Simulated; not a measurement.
# CaO: one candidate of a structure search, part 3 of 3

Aim: relax a trial structure of CaO and see where it ends.

DFT PBE, scalar-relativistic, plane waves, PAW. Earlier steps stand in the parts before.

**4. Full relaxation**

The end of the coarse run is made exact in the group found at a tolerance of 0.06 Å and reduced to its primitive cell.

Contents of input.yaml:

```yaml
crystal:
  lattice:
    - [6.4106486482, 0.0, 0.0]
    - [0.0, 6.4106486482, 0.0]
    - [0.0, 0.0, 6.4106486482]
  atoms:
    - { symbol: Ca, position: [0.8486257961, 0.8486257961, 0.8486257961] }
    - { symbol: Ca, position: [0.6513742039, 0.1513742039, 0.3486257961] }
    - { symbol: Ca, position: [0.3486257961, 0.6513742039, 0.1513742039] }
    - { symbol: Ca, position: [0.1513742039, 0.3486257961, 0.6513742039] }
    - { symbol: Ca, position: [0.3486257961, 0.8486257961, 0.6513742039] }
    - { symbol: Ca, position: [0.6513742039, 0.3486257961, 0.8486257961] }
    - { symbol: Ca, position: [0.8486257961, 0.6513742039, 0.3486257961] }
    - { symbol: Ca, position: [0.1513742039, 0.1513742039, 0.1513742039] }
    - { symbol: O, position: [0.6519475779, 0.6519475779, 0.6519475779] }
    - { symbol: O, position: [0.3480524221, 0.3480524221, 0.3480524221] }
    - { symbol: O, position: [0.1519475779, 0.6519475779, 0.8480524221] }
    - { symbol: O, position: [0.8480524221, 0.1519475779, 0.6519475779] }
    - { symbol: O, position: [0.6519475779, 0.8480524221, 0.1519475779] }
    - { symbol: O, position: [0.8480524221, 0.3480524221, 0.1519475779] }
    - { symbol: O, position: [0.1519475779, 0.8480524221, 0.3480524221] }
    - { symbol: O, position: [0.3480524221, 0.1519475779, 0.8480524221] }
basis:
  ecutwfc: 420
kpoints:
  mp_grid: { grid: [4, 4, 4] }
hamiltonian:
  xc: pbe
scf:
  occupations: { method: gaussian, width: 0.02 }
output:
  forces: true
  stress: true
  eigenvalues: true
  write_density: true
  write_potential: true
  elf: true
  volumetric_format: npy
relax:
  adjacent_minimum: "off"
  f_tol: 0.01
  max_steps: 80
  cell: { stress_tol: 0.05 }
```

Launch:

```bash
dft run input.yaml --threads 1 --pin off --max-ram 2560MiB --backend cpu --events-out ev --progress --plain --runs-dir out
```

Output:

```text
Warning: RAYON_NUM_THREADS=1 ignored (pool sized by the plan → 1); use --threads N
Engine: dft, aarch64-unknown-linux-gnu
Pseudopotentials: kind: paw
Pseudopotential: Ca, paw, valence charge 10, recommended cutoff 420 eV (normal), Ca.paw
Pseudopotential: O, paw, valence charge 6, recommended cutoff 420 eV (normal), O.paw
Functional definition: PBE
  parameter kappa = 0.804
  parameter beta = 0.06672455060314922
  exchange = pbe_x(kappa = kappa, mu = beta*pi^2/3)
  correlation = pbe_c(beta = beta)
Crystal: 16 atoms, lattice volume = 263.455 Å³
Basis set: ecut = 420 eV, 5137 PW (Γ), exchange–correlation on 90×90×90 points (8 copies of the dense FFT grid, shifted against one another)
Bands: 80, of which v1, the nominal top of the filled ones, is band 64 counted from 1 (63 counted from 0)
Symmetry: 24 space group operations
Space group: Pa-3 (ITA 205), of the structure as read, at distance tolerance 6.4e-5 Å
k-points: 11 of 64
Non-local potential: Ca, projectors of the file, l = 0: 3, l = 1: 2, l = 2: 2
Non-local potential: O, projectors of the file, l = 0: 2, l = 1: 2, l = 2: 1
PAW form: soft (Blöchl's): semilocal exchange-correlation on the pseudo side does not see the compensation charge
PAW one-centre angular grid: Ca, 110 points (default); XC on 64 Gauss nodes
PAW one-centre angular grid: O, 110 points (default); XC on 64 Gauss nodes
Initial density: superposition of atomic densities (neutral atoms: chi_scale 0, normalization atom), corrected by the library's trained network
Initial wavefunctions: pseudopotential atomic-orbital guess
Functional: x = pbe(κ = 0.804, μ = 0.2195149727645171), c = pbe(β = 0.06672455060314922)
SCF iter   1: F=—  HF=-19097.147869 eV  |F-HF|=—  |Δ(HF+E_count)|=         —  Δρ=1.45e-3  dr2=3.38e-3  ethr=1.77e-3  ⟨swp⟩=7.5  Hψ=3659  notcnv=0  defer=7
preconditioner: auto → Resta (q_TF=auto, 2.419 Å⁻¹)  ε∞=3.2  [insulator: Δε(μ)=3.384 eV  Ē_g=16.347 eV  σ=0.020 eV  W_gap=1.00  n_scr=80 (ndim 8)  ℏωp=24.2 eV  f_vac=0.000  D(μ)=0.00/eV (n_scr^D=0)  ε∞_Penn≈3.2]
SCF iter   2: F=—  HF=-19097.150083 eV  |F-HF|=—  |Δ(HF+E_count)|=   2.21e-3  Δρ=8.25e-4  dr2=1.34e-3  ethr=2.64e-6  ⟨swp⟩=2.8  Hψ=1761  notcnv=0  defer=101
SCF iter   3: F=—  HF=-19097.151582 eV  |F-HF|=—  |Δ(HF+E_count)|=   1.50e-3  Δρ=9.91e-4  dr2=2.22e-3  ethr=1.05e-6  ⟨swp⟩=2.0  Hψ=1182  notcnv=0  defer=101
SCF iter   4: F=—  HF=-19097.151119 eV  |F-HF|=—  |Δ(HF+E_count)|=   4.63e-4  Δρ=2.29e-4  dr2=1.22e-4  ethr=1.05e-6  ⟨swp⟩=2.0  Hψ=1094  notcnv=0  defer=101
SCF iter   5: F=—  HF=-19097.151140 eV  |F-HF|=—  |Δ(HF+E_count)|=   2.13e-5  Δρ=4.69e-5  dr2=6.86e-6  ethr=9.49e-8  ⟨swp⟩=2.0  Hψ=1110  notcnv=0  defer=101
SCF iter   6: F=—  HF=-19097.150977 eV  |F-HF|=—  |Δ(HF+E_count)|=   1.63e-4  Δρ=7.51e-6  dr2=2.03e-7  ethr=5.36e-9  ⟨swp⟩=2.0  Hψ=1102  notcnv=0  defer=101
SCF iter   7: F=-19097.150978 eV  HF=-19097.150978 eV  |F-HF|=8.97e-9  |Δ(HF+E_count)|=   2.07e-7  Δρ=2.84e-6  dr2=2.63e-8  ethr=7.81e-11  ⟨swp⟩=12.7  Hψ=5894  notcnv=0
SCF 1 converged in 7 iterations: F = -19097.150978 eV  dr2 = 2.63e-8
relax step   1: F+E_penalty+E_count = -19097.15097763 eV  Δ(F+E_penalty+E_count) = +0.000e0 eV  max|allowed force component| = 3.323e-2 eV/Å  Δτ_max = 0.0000 Å  P = +0.082 GPa  Ω = 263.455 Å³  (7 SCF iters, dr2 threshold 1.00e-7 eV, accepted)
[... 13 lines left out ...]
relax step   2: F+E_penalty+E_count = -19097.15125730 eV  Δ(F+E_penalty+E_count) = -2.797e-4 eV  max|allowed force component| = 2.428e-2 eV/Å  Δτ_max = 0.0181 Å  P = -0.090 GPa  Ω = 264.122 Å³  energy of the carried Pulay correction = -1.474e-3 eV  (7 SCF iters, dr2 threshold 6.90e-8 eV, accepted)
[... 10 lines left out ...]
relax step   3: F+E_penalty+E_count = -19097.15235285 eV  Δ(F+E_penalty+E_count) = -1.096e-3 eV  max|allowed force component| = 5.694e-5 eV/Å  Δτ_max = 0.0075 Å  P = +0.004 GPa  Ω = 264.080 Å³  energy of the carried Pulay correction = -1.382e-3 eV  (6 SCF iters, dr2 threshold 3.68e-8 eV, accepted)
[... 10 lines left out ...]
relax step   4: F+E_penalty+E_count = -19097.15346907 eV  Δ(F+E_penalty+E_count) = -1.116e-3 eV  max|allowed force component| = 4.337e-5 eV/Å  Δτ_max = 0.0000 Å  P = +0.013 GPa  Ω = 264.080 Å³  stress off target by 1.31e-2 GPa  SCF on the basis re-selected at this cell (its energy is not comparable with the rows above)  (5 SCF iters)
basis re-selected at this cell: Δ(F+E_penalty+E_count) = -1.116e-3 eV, ΔP = +0.009 GPa vs the last step (what re-selecting the basis moved, of the pressure what is left beyond the Pulay correction that the steps carried, after the strain that the cell walked since its last selection, with what the two solves' SCF thresholds leave and, on support functions, any second-order correction that the steps lacked; it is no measure of the basis error at this ecutwfc). This SCF's stress stands 1.31e-2 GPa from its target on what of the cell is left free (relax.cell.stress_tol is 5.00e-2 GPa) and its largest allowed force component is 4.34e-5 eV/Å (relax.f_tol is 1.00e-2 eV/Å): within both
SCF converged after 5 iterations
Free energy (F): -19097.153469 eV
Harris-Foulkes:  -19097.153469 eV  (|F-HF|=5.82e-11)
Internal energy: -19097.153469 eV  (E = F + TS)
E sigma→0 (E₀):  -19097.153469 eV
Fermi energy:    7.250102 eV
--- Per-component energies (eV) ---
  E_band       = -1049.710695
  E_kinetic    = 3643.423164
  E_local      = -8360.539866  (includes V_loc(G=0)·N_el)
  E_nonlocal   = 893.370457
  E_hartree    = 2857.818533
  E_xc         = -1702.676245
  E_vxc        = -2141.595699  (∫ρ·V_xc dr)
  E_paw        = -8129.916290  (= ΣΔE_a)
  E_vpaw       = -800.024816  (= ΣTr[D̂ρ^β])
  E_aug_tail   = 0.019144  (compensation charges beyond the density's cutoff)
  E_ewald      = -8298.652366
  E_smearing   = -0.000000  (= −TS)
  E_closure    = 0.000000  (closes the sum)
  Σ components = -19097.153469   (vs F -19097.153469, Δ=0.00e0)
--- Forces (eV/Å), atoms counted from 1 ---
  atom   1  Ca    -0.00003103    -0.00003103    -0.00003103
  atom   2  Ca     0.00003103     0.00003103    -0.00003103
  atom   3  Ca    -0.00003103     0.00003103     0.00003103
  atom   4  Ca     0.00003103    -0.00003103     0.00003103
  atom   5  Ca    -0.00003103    -0.00003103     0.00003103
  atom   6  Ca     0.00003103    -0.00003103    -0.00003103
  atom   7  Ca    -0.00003103     0.00003103    -0.00003103
  atom   8  Ca     0.00003103     0.00003103     0.00003103
  atom   9  O     -0.00004337    -0.00004337    -0.00004337
  atom  10  O      0.00004337     0.00004337     0.00004337
  atom  11  O     -0.00004337    -0.00004337     0.00004337
  atom  12  O      0.00004337    -0.00004337    -0.00004337
  atom  13  O     -0.00004337     0.00004337    -0.00004337
  atom  14  O      0.00004337     0.00004337    -0.00004337
  atom  15  O     -0.00004337     0.00004337     0.00004337
  atom  16  O      0.00004337    -0.00004337     0.00004337
  max |Σ_I F_I| component: 5.33e-18 eV/Å
--- Stress (GPa, compression-positive) ---
        0.013085       0.000000       0.000000
        0.000000       0.013085       0.000000
        0.000000       0.000000       0.013085
  P = ⅓ Tr σ = 0.0131 GPa (0.131 kbar)
--- Band table (eV; the first three rows and the last of 11) ---
  k-point 0: bands = ["-32.0044", "-31.9449", "-31.9449", "-31.9449", "-31.9339", "-31.9339", "-31.9339", "-31.9010", "-13.6672", "-13.6672", "-13.6672", "-13.5402", "-13.5402", "-13.5402", "-13.3753", "-13.1544", "-13.1314", "-13.1314", "-13.1255", "-13.1255", "-13.1255", "-12.9748", "-12.9748", "-12.9748", "-12.9527", "-12.9527", "-12.9527", "-12.9046", "-12.9046", "-12.8912", "-12.8912", "-12.8912", "-9.3205", "-8.8013", "-8.6819", "-8.6819", "-8.6819", "-8.6135", "-8.6135", "-8.6135", "4.1479", "4.1479", "4.1479", "4.1551", "4.1551", "4.1551", "4.5358", "4.5358", "4.5358", "4.7836", "4.7836", "5.0096", "5.1826", "5.1826", "5.1826", "5.1946", "5.1946", "5.3089", "5.3089", "5.3089", "5.4637", "5.5294", "5.5294", "5.5294", "8.9440", "11.1842", "11.1842", "11.1842", "11.4222", "11.4222", "11.5885", "11.5885", "11.5885", "12.0577", "12.0577", "12.0577", "12.1579", "12.1579", "12.1579", "12.4589"]
[... 3 lines left out ...]
--- Relaxed structure (3 steps of the walk, 3 accepted, 1 SCFs on fresh bases) ---
  F+E_penalty+E_count = -19097.15346907 eV   max|allowed force component| = 4.337e-5 eV/Å   (the final SCF, on the basis selected at the relaxed cell)
  cell:  # Å, volume = 264.0805 Å³
    - [6.415720396261205, -2.567906592516314e-34, 0.0]
    - [-3.209883240645393e-34, 6.415720396261205, 0.0]
    - [0.0, 0.0, 6.415720396261205]
  atoms:
    - { symbol: Ca, position: [0.8491357527829997, 0.8491357527829997, 0.8491357527829997] }
    - { symbol: Ca, position: [0.6508642472170001, 0.1508642472170002, 0.3491357527829998] }
    - { symbol: Ca, position: [0.3491357527829998, 0.6508642472170001, 0.1508642472170002] }
    - { symbol: Ca, position: [0.1508642472170002, 0.3491357527829998, 0.6508642472170001] }
    - { symbol: Ca, position: [0.3491357527829998, 0.8491357527829997, 0.6508642472170001] }
    - { symbol: Ca, position: [0.6508642472170001, 0.3491357527829998, 0.8491357527829997] }
    - { symbol: Ca, position: [0.8491357527829997, 0.6508642472170001, 0.3491357527829998] }
    - { symbol: Ca, position: [0.1508642472170002, 0.1508642472170002, 0.1508642472170002] }
    - { symbol: O, position: [0.6531800185630292, 0.6531800185630292, 0.6531800185630292] }
    - { symbol: O, position: [0.34681998143697074, 0.34681998143697074, 0.34681998143697074] }
    - { symbol: O, position: [0.15318001856302918, 0.6531800185630292, 0.8468199814369709] }
    - { symbol: O, position: [0.8468199814369709, 0.15318001856302918, 0.6531800185630292] }
    - { symbol: O, position: [0.6531800185630292, 0.8468199814369709, 0.15318001856302918] }
    - { symbol: O, position: [0.8468199814369709, 0.34681998143697074, 0.15318001856302918] }
    - { symbol: O, position: [0.15318001856302918, 0.8468199814369709, 0.34681998143697074] }
    - { symbol: O, position: [0.34681998143697074, 0.15318001856302918, 0.8468199814369709] }
```

Wall time 65 s (1 thread of Arm Neoverse V1, shared host); peak memory 0.54 GiB.

The steps of the relaxation:

```
step  energy from step 1 (eV/cell)  largest force component (eV/Å)  pressure (GPa)  volume (Å³)
   1                        0.0000                          0.0332            0.08       263.45
   2                       -0.0003                          0.0243           -0.09       264.12
   3                       -0.0014                          0.0001            0.00       264.08
   4                       -0.0025                          0.0000            0.01       264.08
```

Step 1 is the start. Step 4 repeats the geometry before it on a plane-wave basis chosen anew for that cell, so its energy need not be comparable with the rows above.

|  | before | after | change |
| --- | --- | --- | --- |
| a (Å) | 6.411 | 6.416 | +0.1 % |
| b (Å) | 6.411 | 6.416 | +0.1 % |
| c (Å) | 6.411 | 6.416 | +0.1 % |
| volume (Å³/atom) | 16.47 | 16.51 | +0.2 % |
| shortest distance (Å) | 2.184 | 2.178 | -0.3 % |
| space group (0.01 Å) | Pa-3 | Pa-3 | same |

Forces and stress were held to the start's 24 operations: a distortion of lower symmetry was not tested.

Density in a lattice plane of the grid's cell (edges 6.42 and 6.42 Å, at 0.151 of the third edge), which holds Ca and O.

Values in e/Å³, 12 rows by 12 columns:
```
0.03 0.05 0.17 0.96 3.68 1.69 0.25 0.07 0.06 0.05 0.05 0.04
0.06 0.05 0.20 1.76 7.11 3.48 0.37 0.09 0.10 0.14 0.20 0.15
0.18 0.07 0.14 0.60 1.82 0.92 0.19 0.07 0.13 0.60 1.77 0.93
0.35 0.09 0.10 0.13 0.19 0.14 0.06 0.05 0.19 1.81 7.11 3.67
0.24 0.07 0.06 0.05 0.05 0.04 0.03 0.05 0.16 0.95 3.49 1.69
0.08 0.03 0.03 0.04 0.05 0.05 0.07 0.28 0.50 0.33 0.38 0.24
0.03 0.03 0.04 0.07 0.10 0.09 0.30 2.62 4.35 1.32 0.13 0.05
0.04 0.09 0.14 0.12 0.14 0.12 0.49 4.38 6.72 2.36 0.16 0.04
0.16 1.38 2.30 0.68 0.12 0.08 0.17 1.36 2.35 0.68 0.13 0.08
0.41 4.32 6.48 2.32 0.14 0.04 0.04 0.10 0.16 0.12 0.14 0.12
0.26 2.67 4.29 1.34 0.12 0.05 0.03 0.03 0.04 0.07 0.10 0.09
0.06 0.25 0.42 0.30 0.36 0.23 0.08 0.03 0.03 0.04 0.05 0.05
```
Columns run along the first of these edges and rows up along the second, over one cell in 12 and 12 even steps from the bottom left corner. Atoms in the plane (fractional): Ca at (0.65, 0.35), Ca at (0.15, 0.15), O at (0.85, 0.65), O at (0.35, 0.85).

ELF in the same plane.

Ten even steps from ' ' (0.01) to '@' (0.86):
```
        ..--**%%@@@@@@%%++..                    
      ..==##@@@@##%%@@@@**..              ....  
..    ::**%%@@##--==%%@@**..          ::======::
--    ..==##@@%%####@@@@**..      ..==##%%%%##++
++..    ..==%%@@@@@@@@%%++..    ..==%%@@@@@@@@%%
**::      ..==##%%%%##**--    ..==##@@@@####@@@@
##::        ..::======::..    ::**%%@@##==++%%@@
**::              ....        ..==##@@@@##%%@@@@
++..                              ::**@@@@@@@@%%
::              ....      ..--==--::..--**####++
            ..::--::..  ..**@@@@@@%%==....::::..
            ..--====..  --%%@@@@@@@@@@==        
              ::====..  ==@@@@@@%%@@@@**..      
  ..==++==::    ::--..  --%%@@@@@@@@@@==        
..**@@@@@@%%++..  ....  ..**@@@@@@%%++..  ....  
--%%@@@@@@@@@@==          ..==++++::..  ::--..  
==@@@@%%%%@@@@**                      ::====..  
--%%@@@@@@@@@@==                    ..--====..  
..**%%@@@@%%==....::::::            ..::--::..  
  ..--==--....--**####++::              ....    
```
Columns run along the first of these edges and rows up along the second, over one cell in 24 and 20 even steps from the bottom left corner. Atoms in the plane (fractional): Ca at (0.65, 0.35), Ca at (0.15, 0.15), O at (0.85, 0.65), O at (0.35, 0.85).

Both are smooth fields of the valence electrons: close to the nuclei they are not physical.

The highest ELF values outside the cores: 0.83 in the shell around O, 0.6 Å from O.

**5. A further run, with the input changed**

input.yaml, as its differences from that of step 4:

```diff
@@ -30,10 +30,7 @@
   occupations: { method: gaussian, width: 0.02 }
+  initial_density: { chi_scale: 0.1 }
 output:
   forces: true
+  eigenvalues: true
   stress: true
-  eigenvalues: true
-  write_density: true
-  write_potential: true
-  elf: true
-  volumetric_format: npy
 relax:
@@ -43 +40,2 @@
   cell: { stress_tol: 0.05 }
+total_charge: 1
```

Launch:

```bash
dft run input.yaml --threads 1 --pin off --max-ram 2560MiB --backend cpu --events-out ev --progress --plain --runs-dir out
```

Output, shortened:

```text
Warning: RAYON_NUM_THREADS=1 ignored (pool sized by the plan → 1); use --threads N
[...]
Pseudopotentials: kind: paw
Pseudopotential: Ca, paw, valence charge 10, recommended cutoff 420 eV (normal), Ca.paw
Pseudopotential: O, paw, valence charge 6, recommended cutoff 420 eV (normal), O.paw
Functional definition: PBE
[...]
Crystal: 16 atoms, lattice volume = 263.455 Å³
[...]
    - { symbol: O, position: [0.1522885625944661, 0.6522885625944661, 0.8477114374055338] }
    - { symbol: O, position: [0.8477114374055338, 0.1522885625944661, 0.6522885625944661] }
    - { symbol: O, position: [0.6522885625944661, 0.8477114374055338, 0.1522885625944661] }
    - { symbol: O, position: [0.8477114374055338, 0.34771143740553373, 0.1522885625944661] }
    - { symbol: O, position: [0.1522885625944661, 0.8477114374055338, 0.34771143740553373] }
    - { symbol: O, position: [0.34771143740553373, 0.1522885625944661, 0.8477114374055338] }
```

Run time: 1.8 min. Hardware: 1 thread of Arm Neoverse V1, shared host; peak memory 0.54 GiB.

**6. A look at that input**

This run ends as converged. Convergence says nothing about whether the input makes sense.

The suspect setting: total_charge is 1. With this charge the calculation describes a differently charged system.

The way back: delete total_charge (the default then holds).

```csv
run,ending,energy change,pressure (GPa),gap (eV),force (eV/Å),cycles,time
step 4,converged,-,0.0,3.39,0.00,-,65 s
altered,converged,not comparable,0.0,0.00,0.01,-,1.8 min
```

A change of charge puts the total energy on another scale; the Fermi level moves into a band, so no gap parts filled from empty levels (it was 3.39 eV) and the final volume goes from 264.08 to 279.66 Å³. A charged periodic cell is neutralised by a uniform background, so its energy and pressure also depend on the cell's size.

**7. Summary of results**

What follows sums up all 3 parts. Changes of volume or cell count from the first structure of part 1.

| quantity | value |
| --- | --- |
| symmetry at the end (tolerance 0.02 Å) | space group Pa-3 (No. 205) |
| conventional cell | a = 6.416 Å, b = 6.416 Å, c = 6.416 Å, α = 90.00°, β = 90.00°, γ = 90.00° |
| volume | 16.51 Å³/atom |
| energy over the elements (uncorrected; H, N, O, F and Cl as molecules) | -2.66 eV/atom |
| gap on the mesh | 3.39 eV |

What this shows: The space group Pa-3 (No. 205) is kept, and the volume per atom grows by 6.1 % from the first guess. It lies below the elements, which doesn't yet make it stable: competing phases were not computed in this session. No finished test with a distortion of lower symmetry is shown, so the end may be a saddle point.
